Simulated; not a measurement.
**Ag: response to strain**

Ag is deformed so: zz strain of -2 %. What stress and forces result, by LAPW, PAW and all-electron datasets made for the crystal?

Program: an electronic-structure code. Level of theory: DFT LDA, scalar-relativistic. These are calculated values, not measurements.

## (1) The system as given

The structure is hexagonal, space group P6_3/mmc (No. 194). The conventional cell has a = 2.930 Å, b = 2.930 Å, c = 4.790 Å, α = 90.00°, β = 90.00°, γ = 120.00°. Around Ag (site symmetry -6m2) lie 12 Ag at 2.93 Å.

As a file:

```xyz
2
Lattice="2.9300 0.0000 0.0000 -1.4650 2.5375 0.0000 0.0000 0.0000 4.7900" Properties=species:S:1:pos:R:3 pbc="T T T"
Ag    0.0000    1.6916    1.1975
Ag    1.4650    0.8458    3.5925
```

Atoms are numbered in the order of the input: Ag1, Ag2.

## (2) After the deformation

Space group P6_3/mmc before, P6_3/mmc after.

## (3) LAPW, all electrons

Contents of input.yaml:

```yaml
crystal:
  lattice:
    - [2.9299980804, 0.0, 0.0]
    - [-1.4649990402, 2.5374527707, 0.0]
    - [0.0, 0.0, 4.6942]
  atoms:
    - { symbol: Ag, position: [0.3333333333, 0.6666666667, 0.25] }
    - { symbol: Ag, position: [0.6666666667, 0.3333333333, 0.75] }
kpoints:
  mp_grid: { grid: [14, 14, 8] }
  band_path:
    path:
      - [0.0, 0.0, 0.0]
      - [0.5, 0.0, 0.0]
      - [0.3333333333, 0.3333333333, 0.0]
      - [0.0, 0.0, 0.0]
      - [0.0, 0.0, 0.5]
      - [0.5, 0.0, 0.5]
      - [0.3333333333, 0.3333333333, 0.5]
      - [0.0, 0.0, 0.5]
      - [0.5, 0.0, 0.5]
    npoints: 5
scf:
  occupations: { method: fermi_dirac, width: 0.05 }
hamiltonian:
  xc: lda
  pseudopotentials: { kind: all_electron, lapw: { basis_error: 0.00025 } }
output:
  forces: true
  stress: true
  eigenvalues: true
```

Run with:

```console
$ dft run input.yaml --threads 1 --pin off --max-ram 3072MiB --backend cpu --events-out ev --progress --plain --runs-dir out
```

The log of the run, cut to the lines that bear on the results:

```text
LAPW: plane waves up to 8.506 Å⁻¹, error target 2.5e-4 eV per atom; small_component_spin mean_spin; Ag in spheres of 1.447 Å, 29 of its electrons in bands, Dirac shells []
[...]
Pseudopotentials: kind: all_electron
Pseudopotential: Ag, LAPW, valence charge 29, Koelling and Harmon's equation, gaussian nucleus
Functional definition: SPW92
[...]
Crystal: 2 atoms, lattice volume = 34.900 Å³
Basis set: ecut = 275.6648438615763 eV, 373 PW (Γ), exchange–correlation at level 2
Bands: 35, of which v1, the nominal top of the filled ones, is band 29 counted from 1 (28 counted from 0)
Symmetry: 24 space group operations
Space group: P63/mmc (ITA 194), of the structure as read, at distance tolerance 3.3e-5 Å
k-points: 120 of 1568
[...]
SCF iter   1: F=—  HF=-289048.559472 eV  |F-HF|=—  |Δ(HF+E_count)|=         —  Δρ=2.07e-2  dr2=8.94e-2  ethr=1.53e-4  ⟨swp⟩=3.0  Hψ=27291  notcnv=0
[...]
SCF iter   8: F=-289047.986477 eV  HF=-289047.986477 eV  |F-HF|=1.82e-8  |Δ(HF+E_count)|=   1.82e-7  Δρ=6.47e-6  dr2=1.71e-8  ethr=4.89e-10  ⟨swp⟩=2.1  Hψ=12149  notcnv=0
[...]
NSCF: frozen V_eff on 41 k-points
SCF converged after 8 iterations
Free energy (F): -289047.986477 eV
[...]
E sigma→0 (E₀):  -289047.984775 eV
Entropy (-TS):   -0.003404 eV (-1.702 meV/atom)
Fermi energy:    17.774525 eV
[...]
--- Forces (eV/Å), atoms counted from 1 ---
  atom   1  Ag     0.00000000     0.00000000     0.00000000
  atom   2  Ag    -0.00000000     0.00000000     0.00000000
[...]
--- Stress (GPa, compression-positive) ---
       -9.399788      -0.000000       0.000000
       -0.000000      -9.399788       0.000000
        0.000000       0.000000      -8.073538
  P = ⅓ Tr σ = -8.9577 GPa (-89.577 kbar)
--- Band table (eV; the first three rows and the last of 120) ---
[...]
```

It took 54 s on 1 thread of Arm Neoverse V2, shared host; peak memory 0.58 GiB.

Result: pressure -8.96 GPa; no gap.

## (4) PAW with frozen cores

Contents of input.yaml:

```yaml
crystal:
  lattice:
    - [2.9299980804, 0.0, 0.0]
    - [-1.4649990402, 2.5374527707, 0.0]
    - [0.0, 0.0, 4.6942]
  atoms:
    - { symbol: Ag, position: [0.3333333333, 0.6666666667, 0.25] }
    - { symbol: Ag, position: [0.6666666667, 0.3333333333, 0.75] }
kpoints:
  mp_grid: { grid: [14, 14, 8] }
scf:
  occupations: { method: fermi_dirac, width: 0.05 }
hamiltonian:
  xc: lda
  pseudopotentials: { kind: paw }
output:
  forces: true
  stress: true
  eigenvalues: true
  efg: { contact_densities: true }
```

Run with:

```console
$ dft run input.yaml --threads 1 --pin off --max-ram 3072MiB --backend cpu --events-out ev --progress --plain --runs-dir out
```

The log of the run, cut to the lines that bear on the results:

```text
Ag: output.efg is read without spin–orbit coupling, which moves field gradients at and beside such atoms by some per cent and up to a factor of two; PAW files take it under magnetization.noncollinear and magnetization.spin_orbit
[...]
Pseudopotentials: kind: paw
Pseudopotential: Ag, paw, valence charge 19, recommended cutoff 420 eV (normal)
[... 1 set-up line as earlier in the session ...]
[...]
Crystal: 2 atoms, lattice volume = 34.900 Å³
Basis set: ecut = 420 eV, 687 PW (Γ)
Bands: 23, of which v1, the nominal top of the filled ones, is band 19 counted from 1 (18 counted from 0)
[... 2 set-up lines as earlier in the session ...]
k-points: 120 of 1568
[...]
SCF iter   1: F=—  HF=-14916.217613 eV  |F-HF|=—  |Δ(HF+E_count)|=         —  Δρ=1.35e-2  dr2=5.36e-2  ethr=1.77e-3  ⟨swp⟩=4.7  Hψ=10327  notcnv=0
[...]
Free energy (F): -14916.201962 eV
[...]
E sigma→0 (E₀):  -14916.200265 eV
Entropy (-TS):   -0.003395 eV (-1.697 meV/atom)
Fermi energy:    16.365479 eV
[...]
--- Forces (eV/Å), atoms counted from 1 ---
  atom   1  Ag     0.00000000     0.00000000     0.00000000
  atom   2  Ag    -0.00000000    -0.00000000     0.00000000
[...]
--- Stress (GPa, compression-positive) ---
       -9.399348      -0.000000       0.000000
       -0.000000      -9.399348       0.000000
        0.000000       0.000000      -8.075625
  P = ⅓ Tr σ = -8.9581 GPa (-89.581 kbar)
--- PAW observables at the nuclei: V_zz in 10²¹ V/m², potentials from the cell's mean, atoms counted from 1 ---
  atom   1  Ag V_zz =    +0.202354   η = 0.0000   by run symmetry: allowed
            electrostatic potential = -7482.395211 V   contact ρ = 944550.035020 e/Å³
  atom   2  Ag V_zz =    +0.202354   η = 0.0000   by run symmetry: allowed
            electrostatic potential = -7482.395211 V   contact ρ = 944550.035020 e/Å³
--- Band table (eV; the first three rows and the last of 120) ---
[... band rows left out ...]
[...]
```

Run time: 4.7 s. Hardware: 1 thread of Arm Neoverse V2, shared host; peak memory 0.36 GiB.

This run gives: pressure -8.96 GPa; no gap; Vzz Ag1 0.20 (η = 0.00) (10²¹ V/m²).

## (5) All-electron PAW on datasets made for the crystal

input.yaml: that of step 4 with these lines changed.

```diff
@@ -14,3 +14,3 @@
   xc: lda
-  pseudopotentials: { kind: paw }
+  pseudopotentials: { kind: all_electron, datasets: crystal }
 output:
```

Run with:

```console
$ dft run input.yaml --threads 1 --pin off --max-ram 3072MiB --backend cpu --events-out ev --progress --plain --runs-dir out
```

The log of the run, cut to the lines that bear on the results:

```text
[...]
Ag: output.efg is read without spin–orbit coupling, which moves field gradients at and beside such atoms by some per cent and up to a factor of two; PAW files take it under magnetization.noncollinear and magnetization.spin_orbit
[...]
[... 1 set-up line as earlier in the session ...]
Pseudopotential: Ag, paw, valence charge 19, recommended cutoff 260 eV (normal), Koelling and Harmon's equation, gaussian nucleus
[... 1 set-up line as earlier in the session ...]
[...]
Crystal: 2 atoms, lattice volume = 34.900 Å³
Basis set: ecut = 260 eV, 313 PW (Γ)
Bands: 15, of which v1, the nominal top of the filled ones, is band 11 counted from 1 (10 counted from 0)
[... 2 set-up lines as earlier in the session ...]
k-points: 120 of 1568
[...]
  atom   1  Ag     0.00000000     0.00000000     0.00000000
  atom   2  Ag    -0.00000000    -0.00000000     0.00000000
[...]
--- Stress (GPa, compression-positive) ---
       -9.398927      -0.000000       0.000000
       -0.000000      -9.398927       0.000000
        0.000000       0.000000      -8.072603
  P = ⅓ Tr σ = -8.9568 GPa (-89.568 kbar)
  It holds what live shells' own plane waves past their cutoff add
--- PAW observables at the nuclei: V_zz in 10²¹ V/m², potentials from the cell's mean, atoms counted from 1 ---
  atom   1  Ag V_zz =    +0.206318   η = 0.0000   by run symmetry: allowed
            electrostatic potential = -7478.289537 V   contact ρ = 944530.889802 e/Å³
  atom   2  Ag V_zz =    +0.206318   η = 0.0000   by run symmetry: allowed
            electrostatic potential = -7478.289537 V   contact ρ = 944530.889802 e/Å³
--- Band table (eV; the first three rows and the last of 120) ---
  k-point 0: bands = ["10.1408", "11.6054", "13.2468", "13.2651", "13.2651", "13.5145", "13.5145", "13.7715", "13.7715", "14.8363", "14.8363", "17.5895", "21.5006"]
[...]
```

Wall time 12 s (1 thread of Arm Neoverse V2, shared host); peak memory 0.48 GiB.

In short: pressure -8.96 GPa; no gap; Vzz Ag1 0.21 (η = 0.00) (10²¹ V/m²).

## (6) Stress and forces compared

Stress (GPa, compression positive):

| method | xx | yy | zz | yz | xz | xy |
| --- | --- | --- | --- | --- | --- | --- |
| LAPW | -9.40 | -9.40 | -8.07 | 0.00 | 0.00 | 0.00 |
| PAW | -9.40 | -9.40 | -8.08 | 0.00 | 0.00 | 0.00 |
| crystal datasets | -9.40 | -9.40 | -8.07 | 0.00 | 0.00 | 0.00 |

```
          method  pressure (GPa)  Vzz Ag1 (10²¹ V/m²)  SCF cycles, all passes
            LAPW           -8.96                    –                       8
             PAW           -8.96                 0.20                       6
crystal datasets           -8.96                 0.21                       8
```

## (7) Outcome

```
                                 quantity                                              value
                                 pressure  LAPW -8.96, PAW -8.96, crystal datasets -8.96 GPa
largest shear or deviatoric stress (LAPW)                                           0.88 GPa
```

The largest part of the stress beyond the pressure is 0.88 GPa in size, in the zz component; the atoms are carried along and not relaxed. No run of the undeformed cell stands beside it, so the pressure holds what the given cell had before the change. PAW: stress within 0.01 GPa of LAPW. Crystal datasets: stress within 0.01 GPa of LAPW.
